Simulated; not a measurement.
# The series with 40 electrons, Zr to Fm⁶⁰⁺, part 2 of 2

Aim: how levels and radii change as the nucleus grows at a fixed number of electrons, each ion in its NIST ground configuration.

The radial solver; Dirac Kohn-Sham, PBE, spin-unpolarised, spherical densities, finite nucleus; open shells fill j = l - 1/2 first. In the logs a row gives level, spin channel, occupation and eigenvalue; Etot, Ekin, Encl (electron-nucleus), Eh (Hartree) and Exc are energies, all in hartree; err is the last residual, it the number of iterations. The steps go on from the part before.

## (13) Ta³³⁺, [Kr] 4d4

The run's settings:

```text
Z 73
configuration [Kr] 4d4
relativity Dirac
functional pbe,pbe
spin unpolarised
j_filling energy
nucleus finite rms 5.3507 fm
c 137.035999084
```

The program printed:

```text
1s1/2   1   2.0000       -2519.61012515
2s1/2   1   2.0000        -472.67134830
2p1/2   1   2.0000        -453.93234701
2p3/2   1   4.0000        -407.26440458
3s1/2   1   2.0000        -144.56917433
3p1/2   1   2.0000        -136.33120879
3p3/2   1   4.0000        -126.09639184
3d3/2   1   4.0000        -112.31608223
3d5/2   1   6.0000        -110.07922409
4s1/2   1   2.0000         -62.13690464
4p1/2   1   2.0000         -58.63434356
4p3/2   1   4.0000         -55.60879590
4d3/2   1   4.0000         -49.89933041
4d5/2   1   0.0000         -49.25966208
Etot -15030.305278005842
Ekin 16945.37704770368
Encl -35460.799195328276
Eh 3750.304205683995
Exc -265.18733606524347
err 1.0554142969582978e-09
it 14
```

The top filled level is 4d3/2, -1357.8 eV.

## (14) Os³⁶⁺, [Kr] 4d4

The run's settings:

```text
Z 76
configuration [Kr] 4d4
relativity Dirac
functional pbe,pbe
spin unpolarised
j_filling energy
nucleus finite rms 5.4126 fm
c 137.035999084
```

The program printed:

```text
1s1/2   1   2.0000       -2765.23714308
2s1/2   1   2.0000        -527.34479617
2p1/2   1   2.0000        -507.35848976
2p3/2   1   4.0000        -451.09544870
3s1/2   1   2.0000        -164.29839335
3p1/2   1   2.0000        -155.47043376
3p3/2   1   4.0000        -142.94887270
3d3/2   1   4.0000        -128.31983725
3d5/2   1   6.0000        -125.59697265
4s1/2   1   2.0000         -71.76038207
4p1/2   1   2.0000         -67.96428977
4p3/2   1   4.0000         -64.18461470
4d3/2   1   4.0000         -58.04303906
4d5/2   1   0.0000         -57.24279470
Etot -16529.909546508992
Ekin 18862.67744513421
Encl -39077.04039612174
Eh 3964.646424876662
Exc -280.19302039812544
err 1.167719149809597e-09
it 14
```

4d3/2 is the highest filled level (-1579.4 eV).

## (15) Au³⁹⁺, [Kr] 4d4

The run's settings:

```text
Z 79
configuration [Kr] 4d4
relativity Dirac
functional pbe,pbe
spin unpolarised
j_filling energy
nucleus finite rms 5.4371 fm
c 137.035999084
```

The program printed:

```text
1s1/2   1   2.0000       -3025.88737504
2s1/2   1   2.0000        -586.03631481
2p1/2   1   2.0000        -564.74989031
2p3/2   1   4.0000        -497.29582379
3s1/2   1   2.0000        -185.53784790
3p1/2   1   2.0000        -176.09836616
3p3/2   1   4.0000        -160.88266726
3d3/2   1   4.0000        -145.39408633
3d5/2   1   6.0000        -142.10887573
4s1/2   1   2.0000         -82.14013032
4p1/2   1   2.0000         -78.04119910
4p3/2   1   4.0000         -73.36370929
4d3/2   1   4.0000         -66.78644546
4d5/2   1   0.0000         -65.79749376
Etot -18116.312540097068
Ekin 20944.372798859476
Encl -42947.140420564916
Eh 4182.004797593698
Exc -295.5497159853263
err 1.093468319158895e-09
it 14
```

Highest occupied level: 4d3/2 at -1817.4 eV.

## (16) Pb⁴²⁺, [Kr] 4d4

The run's settings:

```text
Z 82
configuration [Kr] 4d4
relativity Dirac
functional pbe,pbe
spin unpolarised
j_filling energy
nucleus finite rms 5.5012 fm
c 137.035999084
```

The program printed:

```text
1s1/2   1   2.0000       -3302.30380731
2s1/2   1   2.0000        -648.98224948
2p1/2   1   2.0000        -626.34688323
2p3/2   1   4.0000        -545.87732298
3s1/2   1   2.0000        -208.35599495
3p1/2   1   2.0000        -198.28370571
3p3/2   1   4.0000        -179.90568465
3d3/2   1   4.0000        -163.54612771
3d5/2   1   6.0000        -159.61427189
4s1/2   1   2.0000         -93.30222643
4p1/2   1   2.0000         -88.89097509
4p3/2   1   4.0000         -83.15005009
4d3/2   1   4.0000         -76.13310042
4d5/2   1   0.0000         -74.92410216
Etot -19792.771912208533
Ekin 23206.60410926027
Encl -47090.774849700414
Eh 4402.695913399501
Exc -311.29708516789185
err 9.891841132229595e-10
it 14
```

Highest occupied level: 4d3/2 at -2071.7 eV.

## (17) At⁴⁵⁺, [Kr] 4d4

The run's settings:

```text
Z 85
configuration [Kr] 4d4
relativity Dirac
functional pbe,pbe
spin unpolarised
j_filling energy
nucleus finite rms 5.5391 fm
c 137.035999084
```

The program printed:

```text
1s1/2   1   2.0000       -3595.40117634
2s1/2   1   2.0000        -716.46304357
2p1/2   1   2.0000        -692.42508254
2p3/2   1   4.0000        -596.85191463
3s1/2   1   2.0000        -232.83323010
3p1/2   1   2.0000        -222.10501193
3p3/2   1   4.0000        -200.02634895
3d3/2   1   4.0000        -182.78376582
3d5/2   1   6.0000        -178.11253579
4s1/2   1   2.0000        -105.27704443
4p1/2   1   2.0000        -100.54316706
4p3/2   1   4.0000         -93.54796336
4d3/2   1   4.0000         -86.08694287
4d5/2   1   0.0000         -84.62314162
Etot -21563.152100546842
Ekin 25669.61358499997
Encl -51532.357786198234
Eh 4627.075571565349
Exc -327.48347091392975
err 1.1050337883943698e-09
it 14
```

4d3/2 is the highest filled level (-2342.5 eV).

## (18) Ra⁴⁸⁺, [Kr] 4d4

The run's settings:

```text
Z 88
configuration [Kr] 4d4
relativity Dirac
functional pbe,pbe
spin unpolarised
j_filling energy
nucleus finite rms 5.7211 fm
c 137.035999084
```

The program printed:

```text
1s1/2   1   2.0000       -3905.98959047
2s1/2   1   2.0000        -788.76334228
2p1/2   1   2.0000        -763.30016882
2p3/2   1   4.0000        -650.23334788
3s1/2   1   2.0000        -259.05264443
3p1/2   1   2.0000        -247.65194347
3p3/2   1   4.0000        -221.25405983
3d3/2   1   4.0000        -203.11573888
3d5/2   1   6.0000        -197.60346309
4s1/2   1   2.0000        -118.09634888
4p1/2   1   2.0000        -113.03138445
4p3/2   1   4.0000        -104.56226771
4d3/2   1   4.0000         -96.65241216
4d5/2   1   0.0000         -94.89540873
Etot -23431.255363929376
Ekin 28353.336208170665
Encl -56295.93419781416
Eh 4855.498220170841
Exc -344.1555944567242
err 9.472274738743932e-10
it 14
```

4d3/2 is the highest filled level (-2630.0 eV).

## (19) Pa⁵¹⁺, [Kr] 4d4

The run's settings:

```text
Z 91
configuration [Kr] 4d4
relativity Dirac
functional pbe,pbe
spin unpolarised
j_filling energy
nucleus finite rms 5.6995 fm
c 137.035999084
```

The program printed:

```text
1s1/2   1   2.0000       -4235.58200540
2s1/2   1   2.0000        -866.30475492
2p1/2   1   2.0000        -839.34228842
2p3/2   1   4.0000        -706.03236259
3s1/2   1   2.0000        -287.13161692
3p1/2   1   2.0000        -275.02891520
3p3/2   1   4.0000        -243.59772507
3d3/2   1   4.0000        -224.55035128
3d5/2   1   6.0000        -218.08597490
4s1/2   1   2.0000        -131.80344006
4p1/2   1   2.0000        -126.39451443
4p3/2   1   4.0000        -116.19778152
4d3/2   1   4.0000        -107.83400405
4d5/2   1   0.0000        -105.74154871
Etot -25402.913935908073
Ekin 31292.401923867827
Encl -61422.38016482034
Eh 5088.456234856858
Exc -361.39192981242
err 9.184462882403026e-10
it 14
```

Highest occupied level: 4d3/2 at -2934.3 eV.

## (20) Pu⁵⁴⁺, [Kr] 4d4

The run's settings:

```text
Z 94
configuration [Kr] 4d4
relativity Dirac
functional pbe,pbe
spin unpolarised
j_filling energy
nucleus finite rms 5.8948 fm
c 137.035999084
```

The program printed:

```text
1s1/2   1   2.0000       -4584.84762068
2s1/2   1   2.0000        -949.39888733
2p1/2   1   2.0000        -920.97291744
2p3/2   1   4.0000        -764.26579473
3s1/2   1   2.0000        -317.16315182
3p1/2   1   2.0000        -304.35426186
3p3/2   1   4.0000        -267.06852873
3d3/2   1   4.0000        -247.09805481
3d5/2   1   6.0000        -239.56051043
4s1/2   1   2.0000        -146.43428546
4p1/2   1   2.0000        -140.67644570
4p3/2   1   4.0000        -128.46023468
4d3/2   1   4.0000        -119.63707898
4d5/2   1   0.0000        -117.16280259
Etot -27482.08076996356
Ekin 34508.12288474597
Encl -66937.29107749913
Eh 5326.328396853522
Exc -379.2409740639196
err 1.6870739538080868e-08
it 13
```

4d3/2 is the highest filled level (-3255.5 eV).

## (21) Bk⁵⁷⁺, [Kr] 4d4

The run's settings:

```text
Z 97
configuration [Kr] 4d4
relativity Dirac
functional pbe,pbe
spin unpolarised
j_filling energy
nucleus finite rms 5.8153 fm
c 137.035999084
```

The program printed:

```text
1s1/2   1   2.0000       -4956.20239619
2s1/2   1   2.0000       -1038.68619167
2p1/2   1   2.0000       -1008.70571569
2p3/2   1   4.0000        -824.94128841
3s1/2   1   2.0000        -349.32137453
3p1/2   1   2.0000        -335.77083533
3p3/2   1   4.0000        -291.67524206
3d3/2   1   4.0000        -270.76707122
3d5/2   1   6.0000        -262.02494853
4s1/2   1   2.0000        -162.05180145
4p1/2   1   2.0000        -155.92962220
4p3/2   1   4.0000        -141.35469968
4d3/2   1   4.0000        -132.06646008
4d5/2   1   0.0000        -129.15969209
Etot -29677.564319111993
Ekin 38059.368832666114
Encl -72908.92803820893
Eh 5569.824896192539
Exc -397.8300097617097
err 1.4119033554187535e-08
it 13
```

4d3/2 is the highest filled level (-3593.7 eV).

## (22) Fm⁶⁰⁺, [Kr] 4d4

The run's settings:

```text
Z 100
configuration [Kr] 4d4
relativity Dirac
functional pbe,pbe
spin unpolarised
j_filling energy
nucleus finite rms 5.8852 fm
c 137.035999084
```

The program printed:

```text
1s1/2   1   2.0000       -5350.42303357
2s1/2   1   2.0000       -1134.56427898
2p1/2   1   2.0000       -1103.12312976
2p3/2   1   4.0000        -888.07724805
3s1/2   1   2.0000        -383.72369754
3p1/2   1   2.0000        -369.43948138
3p3/2   1   4.0000        -317.43036912
3d3/2   1   4.0000        -295.56913491
3d5/2   1   6.0000        -285.47990859
4s1/2   1   2.0000        -178.70085774
4p1/2   1   2.0000        -172.21280486
4p3/2   1   4.0000        -154.88765355
4d3/2   1   4.0000        -145.12827407
4d5/2   1   0.0000        -141.73372037
Etot -31994.322766105764
Ekin 41975.995826350656
Encl -79372.51408465837
Eh 5819.4204613932125
Exc -417.224969191265
err 1.138345952085891e-08
it 13
```

4d3/2 is the highest filled level (-3949.1 eV).

## (23) What came out

The summary covers parts 1 to 2.

```csv
ion,E (hartree),ε(4s1/2) (eV),ε(4p1/2) (eV),ε(4p3/2) (eV),ε(4d3/2) (eV),"ε(4d5/2, empty) (eV)",<r>(4d3/2) (bohr)
Zr,-3598.91980,-54.413,-33.598,-31.825,-3.641,-3.513,2.286
Tc³⁺,-4284.33658,-103.48,-77.283,-74.272,-35.259,-34.913,1.513
Pd⁶⁺,-5037.28044,-180.38,-148.10,-143.15,-92.072,-91.343,1.159
In⁹⁺,-5858.24483,-276.21,-237.60,-229.94,-167.07,-165.79,0.9604
Te¹²⁺,-6748.19043,-389.96,-344.86,-333.56,-259.06,-257.02,0.8269
Cs¹⁵⁺,-7708.2942,-521.40,-469.64,-453.60,-367.55,-364.50,0.7288
Ce¹⁸⁺,-8739.8958,-670.54,-611.98,-589.85,-492.30,-487.94,0.6530
Pm²¹⁺,-9844.5130,-837.56,-772.02,-742.23,-633.20,-627.17,0.5922
Gd²⁴⁺,-11023.8178,-1022.7,-950.03,-910.73,-790.19,-782.09,0.5421
Ho²⁷⁺,-12279.7818,-1226.4,-1146.3,-1095.4,-963.27,-952.62,0.5000
Yb³⁰⁺,-13614.4656,-1448.9,-1361.3,-1296.2,-1152.5,-1138.7,0.4641
Ta³³⁺,-15030.3053,-1690.8,-1595.5,-1513.2,-1357.8,-1340.4,0.4331
Os³⁶⁺,-16529.9095,-1952.7,-1849.4,-1746.6,-1579.4,-1557.7,0.4059
Au³⁹⁺,-18116.3125,-2235.1,-2123.6,-1996.3,-1817.4,-1790.4,0.3819
Pb⁴²⁺,-19792.7719,-2538.9,-2418.8,-2262.6,-2071.7,-2038.8,0.3605
At⁴⁵⁺,-21563.1521,-2864.7,-2735.9,-2545.6,-2342.5,-2302.7,0.3413
Ra⁴⁸⁺,-23431.2554,-3213.6,-3075.7,-2845.3,-2630.0,-2582.2,0.3240
Pa⁵¹⁺,-25402.9139,-3586.6,-3439.4,-3161.9,-2934.3,-2877.4,0.3083
Pu⁵⁴⁺,-27482.0808,-3984.7,-3828.0,-3495.6,-3255.5,-3188.2,0.2940
Bk⁵⁷⁺,-29677.5643,-4409.7,-4243.1,-3846.5,-3593.7,-3514.6,0.2809
Fm⁶⁰⁺,-31994.3228,-4862.7,-4686.1,-4214.7,-3949.1,-3856.8,0.2688
```

What this shows: Between Zr and Fm⁶⁰⁺, 4d3/2 binds 1085 times more strongly and its mean radius falls by a factor 8.50. The order of these tabulated levels, which need not hold every outer shell, does not change along the series.

Time and hardware: 21 timed runs behind this took 0.08 to 0.1 s of wall time each (median 0.09 s), on one thread (processor not recorded).
